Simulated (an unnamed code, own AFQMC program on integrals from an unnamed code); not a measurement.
# GaBGeH (doublet): quantum Monte Carlo beside coupled cluster at distance Ga3–H4 = 3.388 Å, cc-pVDZ, part 2 of 2

unnamed code, Gaussian basis, and an in-house AFQMC program on its integrals; all values are calculated; cc-pVDZ, frozen cores. The steps go on from the part before.

## (11) Phaseless AFQMC, single-determinant trial on ROHF

It reads the integrals that the CCSD(T) run on this determinant wrote.

Command:

```console
$ afqmc ham --method phaseless --trial hf --walkers 120 --populations 1 --least-time 40 --time-step 0.005 --steps-per-block 20 --equilibration-blocks 160 --max-blocks 600 --target-error 0.0024000000000000002 --factor-cut 1e-05 --start spin_pure --seed 4428 --taylor-order 6
```

Standard output:

```text
orbitals 44  electrons 6 5  factors 367 of 825
reference energy -4023.57445684 Eh
CCSD correlation -0.25525550 Eh in 29 cycles, weight of the determinant in the CISD state 0.6245
energy of the start -4023.574457 Eh
 block  time / (1/Eh)  mean weight  energy / Eh
     1     0.100  1.0020  -4023.603684
     2     0.200  0.9996  -4023.631317
     3     0.300  1.0014  -4023.652677
     4     0.400  0.9997  -4023.677862
     5     0.500  0.9998  -4023.693341
     6     0.600  1.0009  -4023.711489
     7     0.700  1.0018  -4023.723121
     8     0.800  1.0024  -4023.730178
     9     0.900  1.0014  -4023.739392
    10     1.000  0.9993  -4023.749372
    20     2.000  1.0012  -4023.794788
    39     3.900  1.0009  -4023.832394
    58     5.800  0.9990  -4023.839798
    77     7.700  1.0005  -4023.811045
    96     9.600  1.0000  -4023.875036
   115    11.500  1.0005  -4023.816536
   134    13.400  0.9983  -4023.830967
   153    15.300  1.0001  -4023.802039
   172    17.200  1.0010  -4023.823852
   191    19.100  0.9990  -4023.807365
   210    21.000  1.0004  -4023.854875
   229    22.900  0.9991  -4023.903045
   248    24.800  1.0008  -4023.869927
   267    26.700  1.0006  -4023.831897
   286    28.600  1.0002  -4023.815193
   305    30.500  1.0004  -4023.883730
   324    32.400  1.0007  -4023.834163
   343    34.300  0.9988  -4023.835942
   362    36.200  1.0011  -4023.894751
   381    38.100  1.0005  -4023.811907
   400    40.000  1.0009  -4023.849419
   419    41.900  0.9988  -4023.834758
   438    43.800  0.9991  -4023.858222
   457    45.700  0.9993  -4023.848472
   476    47.600  1.0022  -4023.878386
   495    49.500  1.0008  -4023.850055
   514    51.400  1.0000  -4023.867422
   533    53.300  1.0001  -4023.800244
   552    55.200  1.0008  -4023.852685
   571    57.100  1.0020  -4023.879418
   590    59.000  0.9996  -4023.810013
   609    60.900  1.0013  -4023.817590
   628    62.800  0.9997  -4023.803752
   647    64.700  1.0007  -4023.819701
   666    66.600  0.9991  -4023.865388
   685    68.500  1.0019  -4023.831038
   704    70.400  1.0006  -4023.831920
   723    72.300  0.9999  -4023.801596
   742    74.200  1.0015  -4023.812485
blocks merged  error / Eh  count
     1  0.001026  600
     2  0.001375  300
     4  0.001848  150
     8  0.002420  75
    16  0.002987  37
    32  0.003380  18
    64  0.003577  9
energy -4023.845746 +/- 0.003380 Eh
```

Hardware: 1 thread of AMD EPYC 9R45 (Zen 5), shared host.

Energy -109494.4208 ± 0.0920 eV. Caveats: constraint bias not in the error.

## (12) CCSD(T) on UHF

in.yaml

```yaml
crystal:
  periodic: [false, false, false]
  atoms:
    - {symbol: B, position_ang: [0.000000, -1.375678, 0.107779]}
    - {symbol: Ge, position_ang: [0.000000, 0.125711, 1.262137]}
    - {symbol: Ga, position_ang: [0.000000, 0.060224, -1.269173]}
    - {symbol: H, position_ang: [0.000000, 1.529591, -4.321960]}
basis:
  gaussian: {orbitals: cc-pVDZ}
magnetization: {spin_polarized: true, initial_magnetization: 1}
correlation: {method: ccsd_t, electrons: outside_noble_gas, hamiltonian_folder: ham}
```

Command:

```console
$ dft run in.yaml --threads 1 --pin off --events-out ev --progress --plain --max-ram 1382MiB
```

Standard output, cut to the lines that bear on the results:

```text
Functional definition: HF
  name "HF"
  cite "Fock, Z. Phys. 61, 126 (1930) doi:10.1007/BF01340294"
  parent pbe
[...]
825 factors; integrals over basis functions are off by at most 6.0e-4 eV
[...]
mean field -109488.14462774 eV, -4023.6151013396 hartree, gradient 2.0e-6 eV, S^2 1.993848; 42 other end points of the search recorded, 0 dependent functions left out
determinant -109488.14462774 eV, -4023.6151013396 hartree, with singles and doubles -109493.99320320 eV, -4023.8300325235 hartree
determinant -109488.05175343 eV, -4023.6116882716 hartree, with singles and doubles -109493.99999759 eV, -4023.8302822126 hartree
determinant -109488.05138499 eV, -4023.6116747315 hartree, with singles and doubles -109494.00427184 eV, -4023.8304392882 hartree
determinant -109487.97353035 eV, -4023.6088136265 hartree, with singles and doubles -109493.45283758 eV, -4023.8101744531 hartree
[...]
determinant -109487.92356385 eV, -4023.6069773914 hartree, with singles and doubles -109493.92506637 eV, -4023.8275285410 hartree
determinant -109487.92141998 eV, -4023.6068986055 hartree, with singles and doubles -109493.92802822 eV, -4023.8276373871 hartree
determinant -109487.67622005 eV, -4023.5978876743 hartree, with singles and doubles -109493.53391025 eV, -4023.8131538187 hartree
determinant -109487.03801792 eV, -4023.5744341788 hartree, with singles and doubles -109493.97738183 eV, -4023.8294510988 hartree
29 core orbitals not correlated: weight in the atoms' cores, before any rotation towards them, 0.998 or more for the frozen orbitals, at most 0.002 for the correlated occupied ones
reference -109488.05138499 eV, -4023.6116747315 hartree; 6, 5 occupied and 38, 39 virtual orbitals, 825 factors
second order -5.07282240 eV of doubles, -0.00000000 eV of singles
cycle   1  -5.99495094 eV  change    1.4e-6 eV  update   3.7e-6
perturbative correction -0.48801523 eV, -0.0179342288 hartree
Total energy: -109494.53435116 eV, -4023.8499193439 hartree
```

Wall time 86 s (1 thread of AMD EPYC 9R45 (Zen 5), shared host); peak memory 0.32 GiB.

From the report: ⟨S²⟩ of the determinant 1.941 (pure doublet: 0.75); correlation -6.4830 eV; T1 0.083; largest double amplitude 0.08. The determinant of CCSD(T) (⟨S²⟩ 1.94) is far from a pure spin state, so its energy mixes those of several spin states; high orders of coupled cluster remove much of that, low ones don't.

This run also writes the integrals to the folder ham.

## (13) CCSDT(Q) on UHF

in.yaml, as its differences from that of step 12:

```diff
@@ -10,2 +10,2 @@
 magnetization: {spin_polarized: true, initial_magnetization: 1}
-correlation: {method: ccsd_t, electrons: outside_noble_gas, hamiltonian_folder: ham}
+correlation: {method: ccsdt_q, electrons: outside_noble_gas}
```

Launched as before.

Standard output, cut to the lines that bear on the results:

```text
Functional definition: HF
  name "HF"
  cite "Fock, Z. Phys. 61, 126 (1930) doi:10.1007/BF01340294"
  parent pbe
[...]
1434 factors; integrals over basis functions are off by at most 1.9e-7 eV
[...]
mean field -109488.14478140 eV, -4023.6151069864 hartree, gradient 7.0e-6 eV, S^2 1.993854; 40 other end points of the search recorded, 0 dependent functions left out
determinant -109488.14478140 eV, -4023.6151069864 hartree, with singles and doubles -109493.99336270 eV, -4023.8300383850 hartree
determinant -109488.05190264 eV, -4023.6116937548 hartree, with singles and doubles -109494.00015268 eV, -4023.8302879121 hartree
determinant -109488.05153396 eV, -4023.6116802062 hartree, with singles and doubles -109494.00442815 eV, -4023.8304450325 hartree
determinant -109487.97369146 eV, -4023.6088195469 hartree, with singles and doubles -109493.45299982 eV, -4023.8101804152 hartree
[...]
determinant -109487.92158337 eV, -4023.6069046102 hartree, with singles and doubles -109493.92819504 eV, -4023.8276435176 hartree
determinant -109487.67637086 eV, -4023.5978932167 hartree, with singles and doubles -109493.53404586 eV, -4023.8131588025 hartree
determinant -109487.03816719 eV, -4023.5744396642 hartree, with singles and doubles -109493.97754033 eV, -4023.8294569235 hartree
29 core orbitals not correlated: weight in the atoms' cores, before any rotation towards them, 0.998 or more for the frozen orbitals, at most 0.002 for the correlated occupied ones
reference -109488.05153396 eV, -4023.6116802062 hartree; 6, 5 occupied and 38, 39 virtual orbitals, 1434 factors
second order -5.07283311 eV of doubles, -0.00000000 eV of singles
cycle   1  -5.39394830 eV  change   -3.2e-1 eV  update   1.4e-1
[...]
cycle  12  -6.58057795 eV  change    4.9e-7 eV  update   4.2e-7
perturbative correction -0.08769524 eV, -0.0032227407 hartree
Total energy: -109494.71980715 eV, -4023.8567347261 hartree
```

Run time: 2.7 min. Hardware: 1 thread of AMD EPYC 9R45 (Zen 5), shared host; peak memory 0.74 GiB.

From the report: ⟨S²⟩ of the determinant 1.941 (pure doublet: 0.75); correlation -6.6683 eV; T1 0.107; largest double amplitude 0.23. The determinant of CCSDT(Q) (⟨S²⟩ 1.94) is far from a pure spin state, so its energy mixes those of several spin states; high orders of coupled cluster remove much of that, low ones don't.

## (14) Phaseless AFQMC, CISD trial on UHF

It reads the integrals that the CCSD(T) run on this determinant wrote.

Command:

```console
$ afqmc ham --method phaseless --trial cisd --walkers 60 --populations 1 --least-time 40 --time-step 0.005 --steps-per-block 50 --equilibration-blocks 40 --max-blocks 300 --target-error 0.0008 --factor-cut 1e-05 --start spin_pure --seed 2597 --release-times 0.24,0.51,0.99,1.62,2.4 --release-step 0.03 --release-every 4 --taylor-order 6
```

Standard output:

```text
orbitals 44  electrons 6 5  factors 367 of 825
reference energy -4023.61167473 Eh
CCSD correlation -0.22031035 Eh in 26 cycles, weight of the determinant in the CISD state 0.7065
energy of the start -4023.783896 Eh
 block  time / (1/Eh)  mean weight  energy / Eh
     1     0.250  0.9999  -4023.797193
     2     0.500  0.9983  -4023.808261
     3     0.750  1.0013  -4023.821815
     4     1.000  0.9993  -4023.835264
     5     1.250  1.0010  -4023.835336
     6     1.500  1.0005  -4023.843964
     7     1.750  1.0004  -4023.839015
     8     2.000  1.0003  -4023.841644
     9     2.250  1.0000  -4023.842385
    10     2.500  1.0022  -4023.843985
    17     4.250  1.0007  -4023.844648
    25     6.250  0.9990  -4023.846463
    33     8.250  1.0008  -4023.852907
    41    10.250  1.0007  -4023.849993
    49    12.250  0.9996  -4023.845802
    57    14.250  1.0002  -4023.843435
    65    16.250  1.0026  -4023.839670
    73    18.250  1.0012  -4023.857090
    81    20.250  0.9990  -4023.839819
    89    22.250  0.9994  -4023.840431
    97    24.250  1.0008  -4023.855203
   105    26.250  1.0000  -4023.851372
   113    28.250  1.0008  -4023.850369
   121    30.250  0.9993  -4023.847791
   129    32.250  0.9983  -4023.861368
   137    34.250  1.0003  -4023.852851
   145    36.250  1.0003  -4023.845247
   153    38.250  0.9969  -4023.844188
   161    40.250  1.0004  -4023.881041
   169    42.250  0.9994  -4023.859334
   177    44.250  1.0007  -4023.855393
   185    46.250  0.9988  -4023.848509
   193    48.250  1.0020  -4023.848400
   201    50.250  1.0006  -4023.852589
   209    52.250  0.9991  -4023.844986
   217    54.250  1.0005  -4023.843057
   225    56.250  0.9987  -4023.850375
   233    58.250  1.0007  -4023.840406
   241    60.250  1.0002  -4023.856453
   249    62.250  0.9992  -4023.844815
   257    64.250  0.9995  -4023.851697
   265    66.250  1.0005  -4023.856821
   273    68.250  1.0010  -4023.851080
   281    70.250  1.0002  -4023.856406
   289    72.250  1.0010  -4023.837848
   297    74.250  1.0002  -4023.855832
   305    76.250  1.0004  -4023.905913
   313    78.250  1.0039  -4023.856261
   321    80.250  0.9992  -4023.851939
   329    82.250  1.0002  -4023.850321
   337    84.250  0.9994  -4023.853210
blocks merged  error / Eh  count
     1  0.000614  300
     2  0.000805  150
     4  0.001040  75
     8  0.001330  37
    16  0.001526  18
    32  0.001810  9
released: time / (1/Eh)  energy / Eh  error  mean overlap
  0.24  -4023.853342  0.001631  0.9921
  0.51  -4023.853080  0.001576  1.0018
  0.99  -4023.853875  0.001598  1.0061
  1.62  -4023.854988  0.001538  1.0026
  2.40  -4023.855142  0.001875  0.9997
energy -4023.852813 +/- 0.001526 Eh
```

Hardware: 1 thread of AMD EPYC 9R45 (Zen 5), shared host.

Energy -109494.6131 ± 0.0415 eV. Caveats: constraint bias not in the error; error above the target.

## (15) Phaseless AFQMC, single-determinant trial on UHF

It reads the integrals that the CCSD(T) run on this determinant wrote.

Command:

```console
$ afqmc ham --method phaseless --trial hf --walkers 120 --populations 1 --least-time 40 --time-step 0.005 --steps-per-block 20 --equilibration-blocks 160 --max-blocks 600 --target-error 0.0024000000000000002 --factor-cut 1e-05 --start spin_pure --seed 4428 --taylor-order 6
```

Standard output:

```text
orbitals 44  electrons 6 5  factors 367 of 825
reference energy -4023.61167473 Eh
CCSD correlation -0.22031035 Eh in 26 cycles, weight of the determinant in the CISD state 0.7065
energy of the start -4023.619535 Eh
 block  time / (1/Eh)  mean weight  energy / Eh
     1     0.100  1.0020  -4023.646704
     2     0.200  0.9993  -4023.672214
     3     0.300  1.0012  -4023.691619
     4     0.400  0.9995  -4023.715538
     5     0.500  0.9994  -4023.729320
     6     0.600  1.0006  -4023.747196
     7     0.700  1.0018  -4023.759986
     8     0.800  1.0022  -4023.763794
     9     0.900  1.0014  -4023.769549
    10     1.000  0.9992  -4023.778850
    20     2.000  1.0011  -4023.817115
    39     3.900  1.0000  -4023.809287
    58     5.800  0.9986  -4023.854617
    77     7.700  1.0004  -4023.840288
    96     9.600  0.9998  -4023.855198
   115    11.500  1.0004  -4023.849254
   134    13.400  0.9984  -4023.860016
   153    15.300  1.0004  -4023.849339
   172    17.200  1.0011  -4023.842512
   191    19.100  0.9991  -4023.812659
   210    21.000  1.0006  -4023.871722
   229    22.900  0.9986  -4023.869850
   248    24.800  1.0013  -4023.847929
   267    26.700  1.0007  -4023.828854
   286    28.600  1.0005  -4023.832266
   305    30.500  1.0004  -4023.844377
   324    32.400  1.0010  -4023.858990
   343    34.300  0.9996  -4023.847169
   362    36.200  1.0005  -4023.846950
   381    38.100  1.0019  -4023.857044
   400    40.000  1.0014  -4023.868144
   419    41.900  0.9994  -4023.865736
   438    43.800  1.0005  -4023.877970
   457    45.700  0.9990  -4023.848806
   476    47.600  1.0016  -4023.888857
   495    49.500  0.9998  -4023.889154
   514    51.400  1.0004  -4023.861924
   533    53.300  1.0012  -4023.818616
   552    55.200  1.0006  -4023.880230
   571    57.100  1.0012  -4023.909186
   590    59.000  0.9997  -4023.826423
   609    60.900  1.0000  -4023.803143
   628    62.800  0.9995  -4023.810246
   647    64.700  1.0004  -4023.848139
   666    66.600  0.9983  -4023.850271
   685    68.500  1.0033  -4023.868083
   704    70.400  1.0005  -4023.836036
   723    72.300  1.0006  -4023.849853
   742    74.200  1.0015  -4023.879380
blocks merged  error / Eh  count
     1  0.000853  600
     2  0.001157  300
     4  0.001547  150
     8  0.002046  75
    16  0.002470  37
    32  0.002745  18
    64  0.003025  9
energy -4023.851048 +/- 0.002745 Eh
```

Hardware: 1 thread of AMD EPYC 9R45 (Zen 5), shared host.

Energy -109494.5651 ± 0.0747 eV. Caveats: constraint bias not in the error.

## (16) AFQMC on the ladder

On the ROHF determinant, counted from CCSDT(Q) (a yardstick, not exact):

| level | energy (eV) | from CCSDT(Q) (kcal/mol) | statistical error (kcal/mol) |
| --- | --- | --- | --- |
| HF | -109487.0386 | +177.17 |  |
| MP2 | -109493.4174 | +30.07 |  |
| CCSD | -109493.9845 | +16.99 |  |
| CCSD(T) | -109494.5955 | +2.90 |  |
| CCSDT(Q) | -109494.7212 | 0.00 |  |
| Phaseless AFQMC, CISD trial, step 0.005, 60 walkers | -109494.5913 | +3.00 | 0.91 |
| Phaseless AFQMC, single-determinant trial, step 0.005, 120 walkers | -109494.4208 | +6.93 | 2.12 |

On the UHF determinant, counted from CCSDT(Q) (a yardstick, not exact):

| level | energy (eV) | from CCSDT(Q) (kcal/mol) | statistical error (kcal/mol) |
| --- | --- | --- | --- |
| HF | -109488.0514 | +153.78 |  |
| MP2 | -109493.1242 | +36.80 |  |
| CCSD | -109494.0463 | +15.53 |  |
| CCSD(T) | -109494.5344 | +4.28 |  |
| CCSDT(Q) | -109494.7198 | 0.00 |  |
| Phaseless AFQMC, CISD trial, step 0.005, 60 walkers | -109494.6131 | +2.46 | 0.96 |
| Phaseless AFQMC, single-determinant trial, step 0.005, 120 walkers | -109494.5651 | +3.57 | 1.72 |

The functionals' totals stand on their own zeros and serve differences with other points: PBE -109563.722 eV; r2SCAN -109580.065 eV; PBE0 -109566.082 eV; B3LYP -109583.728 eV; wB97M-V -109574.487 eV; B2PLYP -109557.457 eV.

## (17) What came out

This closing draws on all 2 parts.

| quantity | value |
| --- | --- |
| CCSD(T) on ROHF from CCSDT(Q) | +2.90 kcal/mol |
| Phaseless AFQMC, CISD trial on ROHF from CCSDT(Q) | +3.00 ± 0.91 kcal/mol |
| Phaseless AFQMC, single-determinant trial on ROHF from CCSDT(Q) | +6.93 ± 2.12 kcal/mol |
| CCSD(T) on UHF from CCSDT(Q) | +4.28 kcal/mol |
| Phaseless AFQMC, CISD trial on UHF from CCSDT(Q) | +2.46 ± 0.96 kcal/mol |
| Phaseless AFQMC, single-determinant trial on UHF from CCSDT(Q) | +3.57 ± 1.72 kcal/mol |

**Reading.** On ROHF the phaseless walk with the CISD trial lies +3.00 kcal/mol from CCSDT(Q), 3 times its error bar. On UHF the phaseless walk with the CISD trial lies +2.46 kcal/mol from CCSDT(Q), within three error bars. Error bars are statistical and leave out the constraint, the time step and what remains of the start.
